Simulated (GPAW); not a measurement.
# ZrIn (P4/mmm) in GPAW: convergence with density grid spacing (A)

Aim: find how far density grid spacing (A) must go before the results for ZrIn settle, at LDA. This setting moves, with any that are tied to it; all else stays.

Program: GPAW 26.7.0. These are calculated values, not measurements. Logs are shortened: lines on timing, memory, paths and dates and some standing lists are left out, and cuts for length are marked. The log counts tension as positive stress, the text compression.

### Step 1. The structure

It takes space group P4/mmm (No. 123, tetragonal). Conventional cell: a = 3.141 Å, b = 3.141 Å, c = 4.454 Å, α = 90.00°, β = 90.00°, γ = 90.00°. In (site symmetry 4/mmm) is surrounded by 4 In at 3.14 Å and 8 Zr at 3.15 Å. Zr (site symmetry 4/mmm) has 4 Zr at 3.14 Å and 8 In at 3.15 Å as nearest neighbours.

The cell comes from a database or a generator and needn't be the stable form of this composition.

### Step 2. With density grid spacing (A) 0.24

The input, run.py:

```python
from ase.dft.bandgap import bandgap
from ase.io import read, write
from ase.units import GPa
from gpaw import GPAW, PW

atoms = read('POSCAR')

calc = GPAW(mode=PW(600),
            h=0.24,
            xc='LDA',
            kpts={'size': (7, 7, 5), 'gamma': True},
            occupations={'name': 'fermi-dirac', 'width': 0.05},
            nbands=24,
            convergence={'density': 1e-05, 'energy': 1e-05},
            maxiter=100,
            txt='gpaw.txt')
atoms.calc = calc
energy = atoms.get_potential_energy()
forces = atoms.get_forces()
stress = atoms.get_stress()
calc.write('gs.gpw')
write('result.traj', atoms)
print(f'Energy: {energy:.6f} eV')
print('Forces (eV/A):')
print(forces.round(4))
print('Stress (GPa):', (stress / GPa).round(3))
print('Fermi level:', round(calc.get_fermi_level(), 4), 'eV')
print(f'Gap: {bandgap(calc)[0]:.4f} eV, direct: {bandgap(calc, direct=True)[0]:.4f} eV')
```

The input, POSCAR:

```
ZrIn
1.0
    3.1406491600      0.0000000000      0.0000000000
    0.0000000000      3.1406491600      0.0000000000
    0.0000000000      0.0000000000      4.4541007200
In Zr
1 1
Direct
    0.5000000000      0.5000000000      0.5000000000
    0.0000000000      0.0000000000      0.0000000000
```

Potentials or basis: the program's PAW data sets (release 1.2.1) made for this functional, pw.

Command:

```sh
$ OMP_NUM_THREADS=1 python run.py
```

gpaw.txt:

```text
__  _  _
 | _ |_)|_||  |
 |__||  | ||/\| - 26.7.0

Input parameters:
  mode=PW(ecut=600.0),
  convergence={'density': 1e-05, 'energy': 1e-05},
  h=0.24,
  kpts=MonkhorstPack(size=(7, 7, 5), gamma=True),
  maxiter=100,
  nbands=24,
  occupations=Occupations(name='fermi-dirac', width=0.05),
  xc=XC(name='LDA')

Diagonalizing LCAO Hamiltonian
Converting LCAO to pw mode
   .-------.
  /|       |
 * |       |
 | |  In   |
 | |       |
 | .-------.
 |/       /
 Zr------*

Atoms  # Å, Bohr magnetons
|   | symbol |        x |        y |        z |    initial magnetic moments |
|---|--------|----------|----------|----------|-----------------------------|
| 0 |     In | 1.570325 | 1.570325 | 2.227050 | ( 0.0000,  0.0000,  0.0000) |
| 1 |     Zr | 0.000000 | 0.000000 | 0.000000 | ( 0.0000,  0.0000,  0.0000) |

Unit cell  # Å
| periodic |        x |        y |        z |  lengths |    angles |
|----------|----------|----------|----------|----------|-----------|
|      yes | 3.140649 | 0.000000 | 0.000000 | 3.140649 | 90.000000 |
|      yes | 0.000000 | 3.140649 | 0.000000 | 3.140649 | 90.000000 |
|      yes | 0.000000 | 0.000000 | 4.454101 | 4.454101 | 90.000000 |

Number of symmetries: 16
Symmetry operations  # r_c * U_cc + t_c -> r_c
|    | kind |            matrix            |
|----|------|------------------------------|
|  0 |  E   |  1, 0, 0,  0, 1, 0,  0, 0, 1 |
|  1 |  σ   |  1, 0, 0,  0, 1, 0,  0, 0,-1 |
|  2 |  σ   |  1, 0, 0,  0,-1, 0,  0, 0, 1 |
|  3 |  C2  |  1, 0, 0,  0,-1, 0,  0, 0,-1 |
|  4 |  σ   |  0, 1, 0,  1, 0, 0,  0, 0, 1 |
|  5 |  C2  |  0, 1, 0,  1, 0, 0,  0, 0,-1 |
|  6 |  C4  |  0, 1, 0, -1, 0, 0,  0, 0, 1 |
|  7 |  S4  |  0, 1, 0, -1, 0, 0,  0, 0,-1 |
|  8 |  C4  |  0,-1, 0,  1, 0, 0,  0, 0, 1 |
|  9 |  S4  |  0,-1, 0,  1, 0, 0,  0, 0,-1 |
| 10 |  σ   |  0,-1, 0, -1, 0, 0,  0, 0, 1 |
| 11 |  C2  |  0,-1, 0, -1, 0, 0,  0, 0,-1 |
| 12 |  σ   | -1, 0, 0,  0, 1, 0,  0, 0, 1 |
| 13 |  C2  | -1, 0, 0,  0, 1, 0,  0, 0,-1 |
| 14 |  C2  | -1, 0, 0,  0,-1, 0,  0, 0, 1 |
| 15 |  i   | -1, 0, 0,  0,-1, 0,  0, 0,-1 |

BZ-sampling:
  Number of BZ points: 245
  Number of IBZ points: 30

  Monkhorst-Pack size: [7, 7, 5]
  Monkhorst-Pack shift: [0, 0, 0]

K-points  # in reciprocal-cell coordinates
|     |                                coordinates |     weight |
|-----|--------------------------------------------|------------|
|   0 | (  0.00000000,   0.00000000,   0.00000000) | 0.00408163 |
|   1 | (  0.00000000,   0.00000000,   0.20000000) | 0.00816327 |
|   2 | (  0.00000000,   0.00000000,   0.40000000) | 0.00816327 |
|   3 | (  0.14285714,   0.00000000,   0.00000000) | 0.01632653 |
|   4 | (  0.14285714,   0.00000000,   0.20000000) | 0.03265306 |
|   5 | (  0.14285714,   0.00000000,   0.40000000) | 0.03265306 |
|   6 | (  0.14285714,   0.14285714,   0.00000000) | 0.01632653 |
|   7 | (  0.14285714,   0.14285714,   0.20000000) | 0.03265306 |
|   8 | (  0.14285714,   0.14285714,   0.40000000) | 0.03265306 |
|   9 | (  0.28571429,   0.00000000,   0.00000000) | 0.01632653 |
| ... |                                            |            |
|  29 | (  0.42857143,   0.42857143,   0.40000000) | 0.03265306 |

Plane wave coefficients: 1478
Cutoff: 600.0 eV

Spin-components: 1 (collinear spins)
Bands:           24
Projectors:      12
Spin-degeneracy: 2
Datatype:        complex128

Parallelization:
  kpt:    1
  domain: 1
  band:   1

Density:
  Valence electrons: 25.0
  Components: 1
  Grid points: [14 14 20]
  Charge: 0.0  # |e|

Potential:
  Grid points: [14 14 20]

species:
  In:
    name:    Indium
    Z:       49.0
    valence: 13
    core:    36
    charge:  0.0  # [|e|]
    compensation charges:
      type: gauss
      rc: 0.36  # [Å]
      lmax: 2
    cutoffs:
      filter: 2.09  # [Å]
      core: 2.48  # [Å]
    projectors
    | kind |    occ | energy [eV] | rcut [Å] |
    |------|--------|-------------|----------|
    |   5s |  2.000 |      -8.474 |    1.185 |
    |   5p |  1.000 |      -2.700 |    1.244 |
    |   4d | 10.000 |     -18.723 |    1.148 |
    |    s |        |      18.738 |    1.185 |
    |    p |        |      24.512 |    1.244 |
    |    d |        |       8.489 |    1.148 |

    Using partial waves for In as LCAO basis

  Zr:
    name:    Zirconium
    Z:       40.0
    valence: 12
    core:    28
    charge:  0.0  # [|e|]
    compensation charges:
      type: gauss
      rc: 0.40  # [Å]
      lmax: 2
    cutoffs:
      filter: 2.39  # [Å]
      core: 1.59  # [Å]
    projectors
    | kind |    occ | energy [eV] | rcut [Å] |
    |------|--------|-------------|----------|
    |   4s |  2.000 |     -54.491 |    1.323 |
    |   5s |  2.000 |      -4.587 |    1.323 |
    |   4p |  6.000 |     -32.510 |    1.334 |
    |   5p |  0.000 |      -1.548 |    1.334 |
    |   4d |  2.000 |      -3.736 |    1.244 |
    |    d |        |      23.475 |    1.244 |

    Using partial waves for Zr as LCAO basis

Reference energy: -257620.853117  # eV

eigensolver:
  PPCG
  Converge bands: occupied
  niter=2

density mixing:
  MSR1-Mixer
  Pratt-step length: 0.05
  Maximum mixing coefficient: 0.75
  Old densities: 10
  SVD Regularization: 0.005
  Good broyden scale: 1.0
  Trust region scale: 1.0
  Backstep threshold: 4.0
  History deletion threshold: 6.0
  Fourier metric: weight=20.0, sigma=0.015

occupation numbers:
  Fermi-Dirac:
    width: 0.0500  # eV

poisson solver:
  ecut: 4800.0  # eV

xc functional:
  name: None

convergence criteria:
[... 6 lines left out ...]
|iter     | |      energy | eigst |  dens |
|---------|-|-------------|-------|-------|
|iter:   1| |  -12.795513 | -0.03 |       |
|iter:   2| |  -12.730007 | -2.23 | -1.32 |
|iter:   3| |  -12.461695 | -1.83 | -1.36 |
|iter:   4| |  -12.456473 | -3.06 | -1.92 |
|iter:   5| |  -12.456628 | -4.08 | -2.32 |
|iter:   6| |  -12.456118 | -4.46 | -2.61 |
|iter:   7| |  -12.456121 | -6.32 | -3.82 |
|iter:   8| |  -12.456121c| -7.40c| -4.34 |
|iter:   9| |  -12.456121c| -7.81c| -5.08c|

Converged in 9 steps
Energy contributions relative to reference atoms: (reference = -257620.853117)

Energy contributions:
  Kinetic:           7.190298
  Coulomb:          -6.547802
  Zero:              0.547471
  External:          0.000000
  Xc:              -13.635119
  Entropy:          -0.021938
  Spinorbit:         0.000000
  ----------------------------
  Free energy:     -12.467090
  Extrapolated:    -12.456121

dipole moment: (-11.472022, -11.472022, -16.269739)  # |e|*Ang

Fermi level: 9.021
Eigenvalues  # (at kpt = [0.000, 0.000, 0.000])
| band index |      eig [eV] | occ [0-2] |
|------------|---------------|-----------|
|          0 |       -39.681 |     2.000 |
|        ... |               |           |
|          5 |        -5.160 |     2.000 |
|          6 |        -4.921 |     2.000 |
|          7 |        -4.921 |     2.000 |
|          8 |        -4.843 |     2.000 |
|          9 |         0.163 |     2.000 |
|         10 |         7.385 |     2.000 |
[... 8 lines left out ...]
|         19 |        20.584 |     0.000 |
|         20 |        20.981 |     0.000 |
|        ... |               |           |
|         23 |        24.205 |     0.000 |

No gap
No difference between direct/indirect transitions

Forces  # eV/Ang
|        x |        y |       z |
|----------|----------|---------|
| -0.00000 | -0.00000 | 0.00000 |  # In   0
|  0.00000 |  0.00000 | 0.00000 |  # Zr   1

Stress tensor  # eV/Ang^3
|        x |        y |        z |
|----------|----------|----------|
| 0.039062 | 0.000000 | 0.000000 |
| 0.000000 | 0.039062 | 0.000000 |
| 0.000000 | 0.000000 | 0.045755 |

# Writing to gs.gpw (mode='')
```

Run time: 8.3 s. Hardware: 1 thread of Intel Xeon Platinum 8488C (Sapphire Rapids), shared host; peak memory 0.16 GiB.

Results:

| Property | Result |
| --- | --- |
| Free energy | -12.4671 eV |
| Pressure | -6.6 GPa |
| Band gap on the k mesh | none (metal or under the smearing width) |

### Step 3. With density grid spacing (A) 0.2

run.py: that of step 2 with these lines changed.

```diff
@@ -8,3 +8,3 @@
 calc = GPAW(mode=PW(600),
-            h=0.24,
+            h=0.2,
             xc='LDA',
```

POSCAR is that of step 2.

Potentials or basis: the program's PAW data sets (release 1.2.1) made for this functional, pw.

Command:

```sh
$ OMP_NUM_THREADS=1 python run.py
```

Wall time 9.1 s (1 thread of Intel Xeon Platinum 8488C (Sapphire Rapids), shared host); peak memory 0.16 GiB.

Results:

- Free energy: -12.4672 eV
- Pressure: -6.6 GPa
- Band gap on the k mesh: none (metal or under the smearing width)

### Step 4. With density grid spacing (A) 0.17

run.py: that of step 3 with these lines changed.

```diff
@@ -8,3 +8,3 @@
 calc = GPAW(mode=PW(600),
-            h=0.2,
+            h=0.17,
             xc='LDA',
```

POSCAR is that of step 3.

Command:

```sh
$ OMP_NUM_THREADS=1 python run.py
```

It took 12 s on 1 thread of Intel Xeon Platinum 8488C (Sapphire Rapids), shared host; peak memory 0.17 GiB.

What came out:

```yaml
Free_energy: -12.4672 eV
Pressure: -6.6 GPa
Band_gap_on_the_k_mesh: none (metal or under the smearing width)
```

### Step 5. With density grid spacing (A) 0.15

run.py: that of step 4 with these lines changed.

```diff
@@ -8,3 +8,3 @@
 calc = GPAW(mode=PW(600),
-            h=0.17,
+            h=0.15,
             xc='LDA',
```

POSCAR is that of step 4.

Command:

```sh
$ OMP_NUM_THREADS=1 python run.py
```

It took 17 s on 1 thread of Intel Xeon Platinum 8488C (Sapphire Rapids), shared host; peak memory 0.17 GiB.

The run converged. Its results:

```
Free energy            : -12.4672 eV
Pressure               : -6.6 GPa
Band gap on the k mesh : none (metal or under the smearing width)
```

### Step 6. With density grid spacing (A) 0.13

run.py: that of step 5 with these lines changed.

```diff
@@ -8,3 +8,3 @@
 calc = GPAW(mode=PW(600),
-            h=0.15,
+            h=0.13,
             xc='LDA',
```

POSCAR is that of step 5.

Potentials or basis: the program's PAW data sets (release 1.2.1) made for this functional, pw.

Command:

```sh
$ OMP_NUM_THREADS=1 python run.py
```

Run time: 18 s. Hardware: 1 thread of Intel Xeon Platinum 8488C (Sapphire Rapids), shared host; peak memory 0.19 GiB.

Results (log left out):

```yaml
Free_energy: -12.4672 eV
Pressure: -6.6 GPa
Band_gap_on_the_k_mesh: none (metal or under the smearing width)
```

### Step 7. With density grid spacing (A) 0.11

run.py: that of step 6 with these lines changed.

```diff
@@ -8,3 +8,3 @@
 calc = GPAW(mode=PW(600),
-            h=0.13,
+            h=0.11,
             xc='LDA',
```

POSCAR is that of step 6.

Command:

```sh
$ OMP_NUM_THREADS=1 python run.py
```

It took 31 s on 1 thread of Intel Xeon Platinum 8488C (Sapphire Rapids), shared host; peak memory 0.23 GiB.

The run converged. Its results:

* Free energy: -12.4672 eV
* Pressure: -6.6 GPa
* Band gap on the k mesh: none (metal or under the smearing width)

### Step 8. With density grid spacing (A) 0.09

run.py: that of step 7 with these lines changed.

```diff
@@ -8,3 +8,3 @@
 calc = GPAW(mode=PW(600),
-            h=0.11,
+            h=0.09,
             xc='LDA',
```

POSCAR is that of step 7.

Command:

```sh
$ OMP_NUM_THREADS=1 python run.py
```

Wall time 48 s (1 thread of Intel Xeon Platinum 8488C (Sapphire Rapids), shared host); peak memory 0.29 GiB.

The run converged. Its results:

* Free energy: -12.4672 eV
* Pressure: -6.6 GPa
* Band gap on the k mesh: none (metal or under the smearing width)

### Step 9. Result

```
density grid spacing (A)  energy less the tightest run, at zero smearing (meV/atom)  SCF cycles  CPU time (s)  peak memory (GiB)
                    0.24                                                       0.04           9           8.3               0.16
                     0.2                                                      -0.01           9           9.1               0.16
                    0.17                                                       0.00           9            12               0.17
                    0.15                                                       0.00           9            17               0.17
                    0.13                                                       0.00           9            18               0.19
                    0.11                                                       0.00           9            31               0.23
                    0.09                                                       0.00           9            48               0.29
```

Against the tightest run, the energy stays within 1 meV/atom from 0.24 on. The tightest run that finished is the yardstick and may itself not be fully converged.
